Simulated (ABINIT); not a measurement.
# Ti (P6_3/mmc) in ABINIT: optical spectrum with PBEsol

Aim: the optical spectrum of Ti with PBEsol.

Everything below comes from runs of ABINIT 10.8.3 (patched build). Logs are shortened: lines on timing, memory, paths and dates and some standing lists are left out, and cuts for length are marked. The log counts tension as positive stress, the text compression.

## Step 1: The structure

Symmetry: P6_3/mmc, No. 194, hexagonal system. The conventional cell has a = 2.950 Å, b = 2.950 Å, c = 4.680 Å, α = 90.00°, β = 90.00°, γ = 120.00°. Ti (site symmetry -6m2) has 12 Ti at 2.89 to 2.95 Å as nearest neighbours.

## Step 2: Optical spectrum, PBEsol

run.abi

```
# Datasets
ndtset 3

# Pseudopotentials
pp_dirpath "./"
pseudos "Ti.upf"

# Structure
acell 3*1.0 Angstrom
rprim
     2.9500000000     0.0000000000     0.0000000000
    -1.4750000000     2.5547749412     0.0000000000
     0.0000000000     0.0000000000     4.6800000000
ntypat 1
znucl 22
natom 2
typat 1 1
xred
            2/3            1/3            3/4
            1/3            2/3            1/4

# Plane-wave basis
ecut 38.0

# k points
ngkpt 16 16 10
nshiftk 1
shiftk 0.0 0.0 0.5
istwfk *1

# Exchange and correlation
ixc -116133

# Bands and occupations
occopt 3
tsmear 0.2 eV

# SCF cycle
nstep 80

# Output
iomode 3
prteig 0
prtebands 0

# Dataset 1: ground state
nband1 16
tolvrs1 1.0e-12
prtden1 1
prtwf1 0
kptopt1 1

# Dataset 2: empty bands at fixed density
iscf2 -3
getden2 1
nband2 22
nbdbuf2 4
tolwfr2 1.0e-12
nstep2 120
prtden2 0
kptopt2 1

# Dataset 3: wave functions and velocity matrix elements in the full zone
optdriver3 8
wfk_task3 "wfk_optics_fullbz"
getwfk3 2
nband3 18
kptopt3 1
prtevk3 1
inclvkb3 2
```

optic.abi

```
&FILES
 ddkfile_1 = 'runo_DS3_1_EVK.nc',
 ddkfile_2 = 'runo_DS3_2_EVK.nc',
 ddkfile_3 = 'runo_DS3_3_EVK.nc',
 wfkfile = 'runo_DS3_WFK.nc'
/
&PARAMETERS
 broadening = 0.007350,
 domega = 0.002,
 maxomega = 0.8,
 scissor = 0.000000,
 tolerance = 0.002
/
&COMPUTATIONS
 num_lin_comp = 2,
 lin_comp = 11,33,
 num_nonlin_comp = 0
/
```

Potentials or basis: PseudoDojo NC SR PBEsol v0.4.1 standard.

Run with:

```console
$ mpirun --bind-to none -np 4 abinit run.abi > log 2>&1
$ optic optic.abi > optic.log 2>&1
```

run.abo:

```text
.Version 10.8.3 of ABINIT
 DATASET    1 : space group P6_3/m m c (#194); Bravais hP (primitive hexag.)
================================================================================
 Values of the parameters that define the memory need for DATASET  1.
     intxc =       0    ionmov =       0      iscf =       7    lmnmax =       6
     lnmax =       6     mgfft =      50  mpssoang =       3    mqgrid =    3001
     natom =       2  nloc_mem =       1    nspden =       1   nspinor =       1
    nsppol =       1      nsym =      24    n1xccc =    2501    ntypat =       1
    occopt =       3   xclevel =       2
       mpw =        2689          nfft =       51200          nkpt =         150
================================================================================
================================================================================
[... 13 lines left out ...]
 DATASET    3 : space group P6_3/m m c (#194); Bravais hP (primitive hexag.)
================================================================================
 Values of the parameters that define the memory need for DATASET  3.
     intxc =       0    ionmov =       0      iscf =       7    lmnmax =       6
     lnmax =       6     mgfft =      50  mpssoang =       3    mqgrid =    3001
     natom =       2  nloc_mem =       1    nspden =       1   nspinor =       1
    nsppol =       1      nsym =      24    n1xccc =    2501    ntypat =       1
    occopt =       3   xclevel =       2
       mpw =        2689          nfft =       51200          nkpt =         150
================================================================================
================================================================================

--------------------------------------------------------------------------------
------------- Echo of variables that govern the present computation ------------
--------------------------------------------------------------------------------
 -outvars: echo values of preprocessed input variables --------
            acell      1.8897261259E+00  1.8897261259E+00  1.8897261259E+00 Bohr
              amu      4.78800000E+01
             ecut      3.80000000E+01 Hartree
           getden1          0
           getden2          1
           getden3          0
           getwfk1          0
           getwfk2          0
           getwfk3          2
             iscf1          7
             iscf2         -3
             iscf3          7
              ixc     -116133
           jdtset        1    2    3
                       outvar_i_n : Printing only first  50 k-points.
         kptrlatt       16    0    0      0   16    0      0    0   10
          kptrlen      8.84391827E+01
            natom           2
            nband1         16
            nband2         22
            nband3         18
           nbdbuf1          0
           nbdbuf2          4
           nbdbuf3          0
           ndtset           3
            ngfft          32      32      50
             nkpt         150
            nstep1         80
            nstep2        120
            nstep3         80
             nsym          24
           ntypat           1
                       prtocc : prtvol=0, do not print more k-points.
                       prtocc : prtvol=0, do not print more k-points.
                       prtocc : prtvol=0, do not print more k-points.
           occopt           3
        optdriver1          0
        optdriver2          0
        optdriver3          8
           prtden1          1
           prtden2          0
           prtden3          1
        prtebands           0
           prteig           0
           prtevk1          0
           prtevk2          0
           prtevk3          1
            prtwf1          0
            prtwf2          1
            prtwf3          1
            rprim      2.9500000000E+00  0.0000000000E+00  0.0000000000E+00
                      -1.4750000000E+00  2.5547749412E+00  0.0000000000E+00
                       0.0000000000E+00  0.0000000000E+00  4.6800000000E+00
           shiftk      0.00000000E+00  0.00000000E+00  5.00000000E-01
          spgroup         194
           tolvrs1     1.00000000E-12
           tolvrs2     0.00000000E+00
           tolvrs3     0.00000000E+00
           tolwfr1     0.00000000E+00
           tolwfr2     1.00000000E-12
           tolwfr3     0.00000000E+00
           tsmear      7.34986444E-03 Hartree
            typat      1  1
[... 208 lines left out ...]

================================================================================

--- !BeginCycle
iteration_state: {dtset: 2, }
solver: {iscf: -3, nstep: 120, nline: 4, wfoptalg: 0, }
tolerances: {tolwfr: 1.00E-12, }
...

     iter   Etot(hartree)      deltaE(h)  residm     vres2
 Non-SCF case, kpt    1 (  0.00000  0.00000  0.05000), residuals and eigenvalues=
  9.18E-13  3.81E-13  3.81E-13  2.20E-13  5.12E-13  2.85E-13  6.52E-13  6.03E-13
  9.07E-13  5.55E-13  3.65E-13  8.26E-13  2.70E-13  6.23E-13  9.89E-13  6.43E-13
  3.19E-13  2.02E-13  7.35E-13  2.47E-12  2.01E-11  1.64E-10
 -1.7243E+00 -1.7195E+00 -8.6714E-01 -8.4536E-01 -8.4536E-01 -8.4219E-01
 -8.4183E-01 -8.4183E-01  1.2952E-01  2.5757E-01  3.8040E-01  3.8368E-01
  3.8368E-01  3.8840E-01  4.0167E-01  4.0167E-01  4.1652E-01  4.1652E-01
  4.7131E-01  4.7131E-01  6.5804E-01  8.8871E-01
 prteigrs : prtvol=0 or 1, do not print more k-points.

--- !ResultsGS
iteration_state: {dtset: 2, }
comment   : Summary of ground state results
lattice_vectors:
- [  5.5746921,   0.0000000,   0.0000000, ]
- [ -2.7873460,   4.8278250,   0.0000000, ]
- [  0.0000000,   0.0000000,   8.8439183, ]
lattice_lengths: [   5.57469,    5.57469,    8.84392, ]
lattice_angles: [ 90.000,  90.000, 120.000, ] # degrees, (23, 13, 12)
lattice_volume:   2.3802201E+02
convergence: {deltae:  0.000E+00, res2:  0.000E+00, residm:  9.992E-13, diffor:  0.000E+00, }
etotal    :  -1.18606456E+02
entropy   :   0.00000000E+00
fermie    :   3.53364326E-01
cartesian_stress_tensor: null
pressure_GPa: null
xred      :
- [  6.6667E-01,   3.3333E-01,   7.5000E-01, Ti]
- [  3.3333E-01,   6.6667E-01,   2.5000E-01, Ti]
cartesian_forces: null
force_length_stats: {min: null, max: null, mean: null, }
...

 Integrated electronic density in atomic spheres:
 ------------------------------------------------
 Atom  Sphere_radius  Integrated_density
    1        2.00000          9.49976660
    2        2.00000          9.49976660
================================================================================

 ----iterations are completed or convergence reached----

 Mean square residual over all n,k,spin=   51.435E-14; max=  99.922E-14
 reduced coordinates (array xred) for    2 atoms
       0.666666666667      0.333333333333      0.750000000000
       0.333333333333      0.666666666667      0.250000000000

 cartesian coordinates (angstrom) at end:
    1      1.47500000000000     0.85159164706667     3.51000000000000
    2     -0.00000000000000     1.70318329413333     1.17000000000000
 length scales=  1.889726125908  1.889726125908  1.889726125908 bohr
              =  1.000000000000  1.000000000000  1.000000000000 angstroms
 Eigenvalues (hartree) for nkpt= 150  k points:
 kpt#   1, nband= 22, wtk=  0.00078, kpt=  0.0000  0.0000  0.0500 (reduced coord)
  -1.72427   -1.71949   -0.86714   -0.84536   -0.84536   -0.84219   -0.84183   -0.84183
   0.12952    0.25757    0.38040    0.38368    0.38368    0.38840    0.40167    0.40167
   0.41652    0.41652    0.47131    0.47131    0.65804    0.88871
      occupation numbers for kpt#   1
   2.00000    2.00000    2.00000    2.00000    2.00000    2.00000    2.00000    2.00000
   2.00000    2.00000    0.04928    0.03181    0.03181    0.01686    0.00279    0.00279
   0.00037    0.00037    0.00000    0.00000    0.00000    0.00000
 prteigrs : prtvol=0 or 1, do not print more k-points.

--- !EnergyTerms
iteration_state     : {dtset: 2, }
comment             : Components of total free energy in Hartree
kinetic             :  4.68824877269282E+01
hartree             :  2.43691460927052E+01
xc                  : -1.72556566458978E+01
Ewald energy        : -8.45410389379691E+01
psp_core            :  2.97838711121941E+00
local_psp           : -9.19426194360047E+01
non_local_psp       :  9.16579202056087E-01
internal            : -1.18592714886963E+02
'-kT*entropy'       : -1.37101171255098E-02
total_energy        : -1.18606425004088E+02
...

--- !EnergyTermsDC
iteration_state     : {dtset: 2, }
comment             : '"Double-counting" decomposition of free energy'
band_energy         : -1.47496119346252E+01
Ewald energy        : -8.45410389379691E+01
psp_core            :  2.97838711121941E+00
xc_dc               : -2.22804827753343E+01
internal            : -1.18592746536709E+02
'-kT*entropy'       : -1.37101171255098E-02
total_energy_dc     : -1.18606456653835E+02
...

================================================================================
== DATASET  3 ==================================================================

--- !DatasetInfo
iteration_state: {dtset: 3, }
dimensions: {natom: 2, nkpt: 150, mband: 18, nsppol: 1, nspinor: 1, nspden: 1, mpw: 2689, }
cutoff_energies: {ecut:  38.0, pawecutdg:  -1.0, }
electrons: {nelect:   2.40000000E+01, charge:   0.00000000E+00, occopt:   3.00000000E+00, tsmear:   7.34986444E-03, }
meta: {optdriver: 8, wfk_task: 7, }
...

 mkfilename : getwfk/=0, take file _WFK from output of DATASET   2.

--------------------------------------------------------------------------------

 Computation of velocity matrix elements (DDK)

 Parameters extracted from the Abinit header:
    ecut:     38.0
    nkpt:    2560
    mband:   22
    nsppol:  1
    nspinor: 1
    useylm:  0
    inclvkb: 2
    bmin: 1, bmax: 22
    Computing diagonal and off-diagonal matrix elements
    Between band index bmin: 1, bmax: 22

== END DATASET(S) ==============================================================
================================================================================

 -outvars: echo values of variables after computation  --------
            acell      1.8897261259E+00  1.8897261259E+00  1.8897261259E+00 Bohr
           etotal1    -1.1860645625E+02
           etotal2    -1.1860645625E+02
           etotal3     0.0000000000E+00
            fcart1    -1.2075309222E-29  4.8801781208E-29 -0.0000000000E+00
                       1.2075309222E-29 -4.8801781208E-29 -0.0000000000E+00
            fcart3     0.0000000000E+00  0.0000000000E+00  0.0000000000E+00
                       0.0000000000E+00  0.0000000000E+00  0.0000000000E+00
            rprim      2.9500000000E+00  0.0000000000E+00  0.0000000000E+00
                      -1.4750000000E+00  2.5547749412E+00  0.0000000000E+00
                       0.0000000000E+00  0.0000000000E+00  4.6800000000E+00
           strten1     1.7026415371E-04  1.7026415335E-04  1.6490541800E-04
                       0.0000000000E+00  0.0000000000E+00  0.0000000000E+00
           strten3     0.0000000000E+00  0.0000000000E+00  0.0000000000E+00
                       0.0000000000E+00  0.0000000000E+00  0.0000000000E+00
           xangst      1.4750000000E+00  8.5159164707E-01  3.5100000000E+00
                      -1.5418983827E-17  1.7031832941E+00  1.1700000000E+00
             xred      6.6666666667E-01  3.3333333333E-01  7.5000000000E-01
                       3.3333333333E-01  6.6666666667E-01  2.5000000000E-01
 Calculation completed.
```

Wall time 4.6 min (4 MPI ranks of Arm Neoverse V2, shared host); peak memory 3.6 GiB.

Results:

| Property | Result |
| --- | --- |
| Free energy | -3227.4461 eV |
| Pressure | -5.0 GPa |

Dielectric function (mean over the directions given):
```
energy (eV)  real part  imaginary part
       0.33      57.02           29.59
       1.31      16.27           33.84
       2.29      -0.59           22.13
       3.37      -3.01           15.09
       4.35      -7.62            8.91
       5.44      -3.17            3.18
       6.42      -1.37            5.14
       7.51      -2.50            2.25
       8.49      -0.87            1.31
       9.58      -0.80            2.25
      10.56      -1.20            1.92
      11.65      -1.29            0.98
      12.63      -0.85            0.53
      13.71      -0.47            0.29
      14.69      -0.15            0.10
      15.78       0.13            0.06
      16.76       0.30            0.04
      17.85       0.46            0.03
      18.83       0.57            0.02
      19.92       0.68            0.02
```

Caveat: the intraband (Drude) term is left out; spectra need much finer meshes, so this one isn't converged; independent-particle spectra lack excitons.
